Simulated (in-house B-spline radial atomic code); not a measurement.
# No¹⁸⁺: excited configurations

How much energy does it take to promote electrons of No¹⁸⁺ to other shells? Each configuration is solved by itself and compared with the reference.

Program: in-house B-spline radial atomic code version 1. Level of theory: Dirac-Hartree-Fock, average of configuration, Fermi nucleus, basis-set limit. These are calculated values, not measurements, unless marked.

### Step 1. Starting point

- element: nobelium (Z = 102)
- charge: +18
- electrons: 84
- configuration: [Xe] 4f14 5d10 5f4 6s2
- Hamiltonian: Dirac-Coulomb
- nucleus: Fermi, rms radius 5.899 fm

The outer shells:

[Xe] 4f14 5d10 5f4 6s2
```
[Xe] core
4f [↑↓][↑↓][↑↓][↑↓][↑↓][↑↓][↑↓]
5d [↑↓][↑↓][↑↓][↑↓][↑↓]
5f [↑ ][↑ ][↑ ][↑ ][  ][  ][  ]
6s [↑↓]
```

The boxes draw the filling by Hund's rule, which heavy ions in jj coupling don't follow; these runs average over all states of the configuration.

The run's settings:

```ini
Z = 102
electrons = 84.0
configuration = [Xe] 4f14 5d10 5f4 6s2
hamiltonian = dirac
method = hf
spin_polarised = False
nucleus = fermi
rms_radius = 5.8989240695087215
mass_number = 259
atomic_mass = 259.100998364
speed_of_light = 137.035999084
```

The reference is known from an earlier run: -36638.362645 hartree in all. Up to eight levels, counted from the top:

```tsv
orbital	occupation	energy (eV)	<r> (bohr)
5s1/2	2	-894.50	0.5425
5p1/2	2	-803.39	0.5566
5p3/2	4	-686.07	0.6270
5d3/2	4	-547.64	0.6652
5d5/2	6	-529.08	0.6871
6s1/2	2	-395.35	1.019
5f5/2	1.71429	-373.27	0.7765
5f7/2	2.28571	-369.69	0.7871
```

### Step 2. [Xe] 4f13 5d10 5f4 6s2 6p1

Changes to the settings of step 1:

```diff
@@ -2,3 +2,3 @@
 electrons = 84.0
-configuration = [Xe] 4f14 5d10 5f4 6s2
+configuration = [Xe] 4f13 5d10 5f4 6s2 6p1
 hamiltonian = dirac
```

From the run's result record (rounded, not every field):

```text
{
  "status": "converged",
  "iterations": 9,
  "energy [hartree]": {"total": -36612.73526, "kinetic": 47827.3949357, "nuclear": -96013.7637259, "coulomb": 12116.6457867, "exact_exchange": -543.012256402},
  "breit [hartree]": {"gaunt": 61.64462, "retardation": -6.402408, "frequency_dependence": -1.658163},
  "qed [hartree]": {"self_energy": 54.0354, "uehling": -16.03393, "wichmann_kroll": 0.9478221},
  "recoil [hartree]": 0.04153844,
  "total_with_corrections [hartree]": -36520.1603739,
  "orbitals [hartree, bohr; first row names the columns]": [
    ["name", "occ", "eps", "<r>"],
    ["1s1/2", 2.0, -5542.7377, 0.01162],
    ["2s1/2", 2.0, -1099.0295, 0.047831],
    ["2p1/2", 2.0, -1063.5191, 0.038109],
    ["2p3/2", 4.0, -824.99605, 0.049767],
    ["3s1/2", 2.0, -301.75711, 0.12521],
    ["3p1/2", 2.0, -285.43469, 0.11692],
    ["3p3/2", 4.0, -228.49961, 0.13762],
    ["3d3/2", 4.0, -203.44221, 0.1181],
    ["3d5/2", 6.0, -192.75795, 0.12401],
    ["4s1/2", 2.0, -94.479674, 0.26893],
    ["4p1/2", 2.0, -86.816505, 0.2657],
    ["4p3/2", 4.0, -70.892738, 0.30332],
    ["4d3/2", 4.0, -58.92164, 0.29618],
    ["4d5/2", 6.0, -56.102108, 0.30691],
    ["5s1/2", 2.0, -33.558601, 0.53809],
    ["5p1/2", 2.0, -30.1887, 0.55148],
    ["5p3/2", 4.0, -25.769636, 0.62064],
    ["4f5/2", 5.5714, -40.468779, 0.28797],
    ["4f7/2", 7.4286, -39.681901, 0.29298],
    ["5d3/2", 4.0, -20.630504, 0.6567],
    ["5d5/2", 6.0, -19.923275, 0.67795],
    ["5f5/2", 1.7143, -14.119638, 0.75965],
    ["5f7/2", 2.2857, -13.977816, 0.76999],
    ["6s1/2", 2.0, -14.820895, 1.0089],
    ["6p1/2", 0.33333, -13.60427, 1.0534],
    ["6p3/2", 0.66667, -12.253911, 1.1646]
  ],
  "sum_r [bohr^k]": {"-1": 941.6642, "1": 29.29873, "2": 17.85069},
  "energy_minus_base [hartree]": 25.6273849,
  "energy_minus_base_with_corrections [hartree]": 25.6492821
}
```

It took 2.1 s on 1 thread, shared host.

energy_minus_base is the energy less that of the reference run.

Radial density 4πr²n(r) and radial functions P(r) = rR(r):

```tsv
r (bohr)	4πr²n	4f7/2	5f7/2	6p3/2
0.00132	56.03	0.0000	0.0000	0.0045
0.00201	85.84	0.0000	0.0000	0.0094
0.00307	122.2	0.0000	0.0000	0.0196
0.00468	155.3	0.0000	0.0000	0.0392
0.00715	169.4	0.0002	0.0001	0.0754
0.0109	156.9	0.0008	0.0004	0.1340
0.0167	146.3	0.0039	0.0020	0.2116
0.0254	178.3	0.0165	0.0083	0.2660
0.0388	201.5	0.0645	0.0324	0.2026
0.0593	167.2	0.2194	0.1094	-0.0648
0.0905	195.8	0.6100	0.2980	-0.3503
0.138	160.6	1.2907	0.5964	-0.1361
0.211	140.2	1.9015	0.7278	0.4550
0.322	111.8	1.7283	0.1946	0.1149
0.492	54.24	0.8315	-0.8618	-0.7116
0.750	36.26	0.1727	-1.2865	0.1670
1.15	8.098	0.0111	-0.6852	1.1724
1.75	0.4385	0.0002	-0.1206	0.5062
2.67	0.001168	0.0000	-0.0040	0.0348
4.08	2.568e-08	0.0000	0.0000	0.0002
```

On the record's full grid the radial density has clear maxima near r = 0.0072, 0.039, 0.11, 0.26 bohr.

X-ray form factor of the spherical density:

```tsv
sinθ/λ (1/Å)	f (electrons)
0	84.000
0.1	82.708
0.2	79.094
0.3	73.840
0.4	67.786
0.6	55.991
0.8	46.664
1	39.841
1.4	30.521
1.8	23.837
2.5	16.421
4	10.609
6	6.118
```

### Step 3. Configuration [Xe] 4f13 5d10 5f4 6s2 6g1

Changes to the settings of step 2:

```diff
@@ -2,3 +2,3 @@
 electrons = 84.0
-configuration = [Xe] 4f13 5d10 5f4 6s2 6p1
+configuration = [Xe] 4f13 5d10 5f4 6s2 6g1
 hamiltonian = dirac
```

Main fields:

```text
{
  "status": "converged",
  "iterations": 9,
  "energy [hartree]": {"total": -36605.85473, "kinetic": 47818.6038107, "nuclear": -95974.4077948, "coulomb": 12092.5815315, "exact_exchange": -542.632277389},
  "breit [hartree]": {"gaunt": 61.62454, "retardation": -6.399449, "frequency_dependence": -1.657233},
  "qed [hartree]": {"self_energy": 54.03318, "uehling": -16.03378, "wichmann_kroll": 0.9478038},
  "recoil [hartree]": 0.04154255,
  "total_with_corrections [hartree]": -36513.2981224,
  "orbitals [hartree, bohr; first row names the columns]": [
    ["name", "occ", "eps", "<r>"],
    ["1s1/2", 2.0, -5543.114, 0.01162],
    ["2s1/2", 2.0, -1099.3731, 0.04783],
    ["2p1/2", 2.0, -1063.8676, 0.038109],
    ["2p3/2", 4.0, -825.33698, 0.049766],
    ["3s1/2", 2.0, -302.06943, 0.12521],
    ["3p1/2", 2.0, -285.74799, 0.11691],
    ["3p3/2", 4.0, -228.80784, 0.13762],
    ["3d3/2", 4.0, -203.75747, 0.1181],
    ["3d5/2", 6.0, -193.07155, 0.124],
    ["4s1/2", 2.0, -94.761364, 0.26891],
    ["4p1/2", 2.0, -87.097651, 0.26568],
    ["4p3/2", 4.0, -71.169253, 0.30329],
    ["4d3/2", 4.0, -59.203093, 0.29612],
    ["4d5/2", 6.0, -56.38235, 0.30684],
    ["5s1/2", 2.0, -33.811561, 0.53809],
    ["5p1/2", 2.0, -30.440503, 0.55146],
    ["5p3/2", 4.0, -26.019696, 0.62035],
    ["4f5/2", 5.5714, -40.753362, 0.28789],
    ["4f7/2", 7.4286, -39.96596, 0.2929],
    ["5d3/2", 4.0, -20.883876, 0.65577],
    ["5d5/2", 6.0, -20.17661, 0.677],
    ["5f5/2", 1.7143, -14.367578, 0.75698],
    ["5f7/2", 2.2857, -14.226182, 0.76724],
    ["6s1/2", 2.0, -14.968544, 1.0041],
    ["6g7/2", 0.44444, -5.8180102, 1.8635],
    ["6g9/2", 0.55556, -5.8120361, 1.8674]
  ],
  "sum_r [bohr^k]": {"-1": 941.2784, "1": 30.00378, "2": 20.38978},
  "energy_minus_base [hartree]": 32.5079149,
  "energy_minus_base_with_corrections [hartree]": 32.5115335
}
```

Wall time 2.3 s (1 thread, shared host).

### Step 4. [Xe] 4f13 5d10 5f4 6s2 10f1

Changes to the settings of step 3:

```diff
@@ -2,3 +2,3 @@
 electrons = 84.0
-configuration = [Xe] 4f13 5d10 5f4 6s2 6g1
+configuration = [Xe] 4f13 5d10 5f4 6s2 10f1
 hamiltonian = dirac
```

Main fields:

```text
{
  "status": "converged",
  "iterations": 9,
  "energy [hartree]": {"total": -36602.3473107, "kinetic": 47815.2986798, "nuclear": -95933.4917009, "coulomb": 12058.3821141, "exact_exchange": -542.536403684},
  "breit [hartree]": {"gaunt": 61.6268, "retardation": -6.399751, "frequency_dependence": -1.657264},
  "qed [hartree]": {"self_energy": 54.03366, "uehling": -16.0339, "wichmann_kroll": 0.9478106},
  "recoil [hartree]": 0.04153745,
  "total_with_corrections [hartree]": -36509.7884132,
  "orbitals [hartree, bohr; first row names the columns]": [
    ["name", "occ", "eps", "<r>"],
    ["1s1/2", 2.0, -5543.5166, 0.01162],
    ["2s1/2", 2.0, -1099.7783, 0.04783],
    ["2p1/2", 2.0, -1064.2721, 0.038109],
    ["2p3/2", 4.0, -825.74241, 0.049766],
    ["3s1/2", 2.0, -302.48194, 0.12521],
    ["3p1/2", 2.0, -286.15964, 0.11691],
    ["3p3/2", 4.0, -229.22168, 0.13762],
    ["3d3/2", 4.0, -204.16935, 0.1181],
    ["3d5/2", 6.0, -193.48405, 0.12401],
    ["4s1/2", 2.0, -95.185684, 0.26891],
    ["4p1/2", 2.0, -87.521433, 0.26568],
    ["4p3/2", 4.0, -71.593919, 0.30329],
    ["4d3/2", 4.0, -59.626801, 0.29612],
    ["4d5/2", 6.0, -56.806223, 0.30684],
    ["5s1/2", 2.0, -34.226057, 0.53783],
    ["5p1/2", 2.0, -30.852939, 0.55113],
    ["5p3/2", 4.0, -26.424361, 0.61982],
    ["4f5/2", 5.5714, -41.175425, 0.28788],
    ["4f7/2", 7.4286, -40.388174, 0.29288],
    ["5d3/2", 4.0, -21.283052, 0.65493],
    ["5d5/2", 6.0, -20.573469, 0.67607],
    ["5f5/2", 1.7143, -14.754257, 0.75489],
    ["5f7/2", 2.2857, -14.611778, 0.76506],
    ["6s1/2", 2.0, -15.327517, 1.0016],
    ["10f5/2", 0.42857, -2.3091196, 5.8797],
    ["10f7/2", 0.57143, -2.3013827, 5.9003]
  ],
  "sum_r [bohr^k]": {"-1": 940.8773, "1": 34.0035, "2": 55.19597},
  "energy_minus_base [hartree]": 36.0153342,
  "energy_minus_base_with_corrections [hartree]": 36.0212427
}
```

It took 6.3 s on 1 thread, shared host.

### Step 5. Run with [Xe] 4f13 5d10 5f4 6s2 10g1

Changes to the settings of step 4:

```diff
@@ -2,3 +2,3 @@
 electrons = 84.0
-configuration = [Xe] 4f13 5d10 5f4 6s2 10f1
+configuration = [Xe] 4f13 5d10 5f4 6s2 10g1
 hamiltonian = dirac
```

Main fields:

```text
{
  "status": "converged",
  "iterations": 9,
  "energy [hartree]": {"total": -36602.0274448, "kinetic": 47814.9767545, "nuclear": -95931.5082876, "coulomb": 12057.0380051, "exact_exchange": -542.53391677},
  "breit [hartree]": {"gaunt": 61.62643, "retardation": -6.399687, "frequency_dependence": -1.657269},
  "qed [hartree]": {"self_energy": 54.03369, "uehling": -16.0339, "wichmann_kroll": 0.947811},
  "recoil [hartree]": 0.04153708,
  "total_with_corrections [hartree]": -36509.4688408,
  "orbitals [hartree, bohr; first row names the columns]": [
    ["name", "occ", "eps", "<r>"],
    ["1s1/2", 2.0, -5543.5361, 0.01162],
    ["2s1/2", 2.0, -1099.798, 0.04783],
    ["2p1/2", 2.0, -1064.2918, 0.038109],
    ["2p3/2", 4.0, -825.76213, 0.049766],
    ["3s1/2", 2.0, -302.50058, 0.12521],
    ["3p1/2", 2.0, -286.17843, 0.11691],
    ["3p3/2", 4.0, -229.2399, 0.13762],
    ["3d3/2", 4.0, -204.18802, 0.1181],
    ["3d5/2", 6.0, -193.50258, 0.12401],
    ["4s1/2", 2.0, -95.200603, 0.26891],
    ["4p1/2", 2.0, -87.536452, 0.26568],
    ["4p3/2", 4.0, -71.608398, 0.30329],
    ["4d3/2", 4.0, -59.641515, 0.29612],
    ["4d5/2", 6.0, -56.820812, 0.30683],
    ["5s1/2", 2.0, -34.239998, 0.53784],
    ["5p1/2", 2.0, -30.866964, 0.55115],
    ["5p3/2", 4.0, -26.438786, 0.61984],
    ["4f5/2", 5.5714, -41.190482, 0.28787],
    ["4f7/2", 7.4286, -40.403153, 0.29288],
    ["5d3/2", 4.0, -21.297693, 0.65497],
    ["5d5/2", 6.0, -20.58821, 0.6761],
    ["5f5/2", 1.7143, -14.769223, 0.75499],
    ["5f7/2", 2.2857, -14.626776, 0.76517],
    ["6s1/2", 2.0, -15.3432, 1.0016],
    ["10g7/2", 0.44444, -1.9856538, 6.6306],
    ["10g9/2", 0.55556, -1.9841901, 6.636]
  ],
  "sum_r [bohr^k]": {"-1": 940.8578, "1": 34.7465, "2": 66.04697},
  "energy_minus_base [hartree]": 36.3352002,
  "energy_minus_base_with_corrections [hartree]": 36.3408152
}
```

Wall time 3.8 s (1 thread, shared host).

### Step 6. Run with [Xe] 4f14 5d9 5f4 6s2 8p1

Changes to the settings of step 5:

```diff
@@ -2,3 +2,3 @@
 electrons = 84.0
-configuration = [Xe] 4f13 5d10 5f4 6s2 10g1
+configuration = [Xe] 4f14 5d9 5f4 6s2 8p1
 hamiltonian = dirac
```

Main fields:

```text
{
  "status": "converged",
  "iterations": 9,
  "energy [hartree]": {"total": -36623.9403276, "kinetic": 47833.0100149, "nuclear": -96052.4586455, "coulomb": 12140.5518938, "exact_exchange": -545.04359076},
  "breit [hartree]": {"gaunt": 61.61686, "retardation": -6.396292, "frequency_dependence": -1.656325},
  "qed [hartree]": {"self_energy": 54.02536, "uehling": -16.03233, "wichmann_kroll": 0.9477199},
  "recoil [hartree]": 0.04152542,
  "total_with_corrections [hartree]": -36531.3937982,
  "orbitals [hartree, bohr; first row names the columns]": [
    ["name", "occ", "eps", "<r>"],
    ["1s1/2", 2.0, -5542.3283, 0.01162],
    ["2s1/2", 2.0, -1098.5066, 0.047828],
    ["2p1/2", 2.0, -1063.0234, 0.038106],
    ["2p3/2", 4.0, -824.46343, 0.049763],
    ["3s1/2", 2.0, -301.0961, 0.12522],
    ["3p1/2", 2.0, -284.78307, 0.11692],
    ["3p3/2", 4.0, -227.85052, 0.13765],
    ["3d3/2", 4.0, -202.80545, 0.11813],
    ["3d5/2", 6.0, -192.1175, 0.12405],
    ["4s1/2", 2.0, -94.077866, 0.26951],
    ["4p1/2", 2.0, -86.415947, 0.26635],
    ["4p3/2", 4.0, -70.596084, 0.30427],
    ["4d3/2", 4.0, -58.628618, 0.29771],
    ["4d5/2", 6.0, -55.834821, 0.30859],
    ["5s1/2", 2.0, -33.65125, 0.54077],
    ["5p1/2", 2.0, -30.277418, 0.55452],
    ["5p3/2", 4.0, -25.921122, 0.62398],
    ["4f5/2", 6.0, -40.080416, 0.29008],
    ["4f7/2", 8.0, -39.303828, 0.2952],
    ["5d3/2", 3.6, -20.854416, 0.66023],
    ["5d5/2", 5.4, -20.162316, 0.68145],
    ["5f5/2", 1.7143, -14.365673, 0.76492],
    ["5f7/2", 2.2857, -14.228232, 0.77506],
    ["6s1/2", 2.0, -15.048285, 1.0069],
    ["8p1/2", 0.33333, -5.4405965, 2.6016],
    ["8p3/2", 0.66667, -5.1196557, 2.7661]
  ],
  "sum_r [bohr^k]": {"-1": 942.0436, "1": 30.63024, "2": 24.3367},
  "energy_minus_base [hartree]": 14.4223174,
  "energy_minus_base_with_corrections [hartree]": 14.4158577
}
```

Wall time 2.1 s (1 thread, shared host).

### Step 7. All configurations in order

| net move | configuration | energy above the reference (eV) | with Breit, QED, recoil (eV) | largest <r> (bohr) |
| --- | --- | --- | --- | --- |
| 5d → 8p | [Xe] 4f14 5d9 5f4 6s2 8p1 | 392.45 | 392.28 | 2.77 |
| 4f → 6p | [Xe] 4f13 5d10 5f4 6s2 6p1 | 697.36 | 697.95 | 1.16 |
| 4f → 6g | [Xe] 4f13 5d10 5f4 6s2 6g1 | 884.59 | 884.68 | 1.87 |
| 4f → 10f | [Xe] 4f13 5d10 5f4 6s2 10f1 | 980.03 | 980.19 | 5.90 |
| 4f → 10g | [Xe] 4f13 5d10 5f4 6s2 10g1 | 988.73 | 988.88 | 6.64 |

Quantum defects of the promoted electron, δ = n − ζ/√(−2ε) with ζ = 19 and ε its orbital energy in hartree:

| promotion | δ |
| --- | --- |
| 5d → 8p | 2.123 |
| 4f → 10f | 1.150 |
| 4f → 10g | 0.464 |

The lowest of them is 5d → 8p at 392.45 eV and the highest 4f → 10g at 988.73 eV. 5 of them lie more than 2 % above the ionisation threshold that Koopmans' theorem gives (369.69 eV), where such states can decay by emitting an electron. Two partly filled shells share a symmetry and can mix in the average, which may lower the energy, for: 4f → 6p; 4f → 6g; 4f → 10f; 4f → 10g. These are averages over configurations, without correlation, not spectroscopic levels.
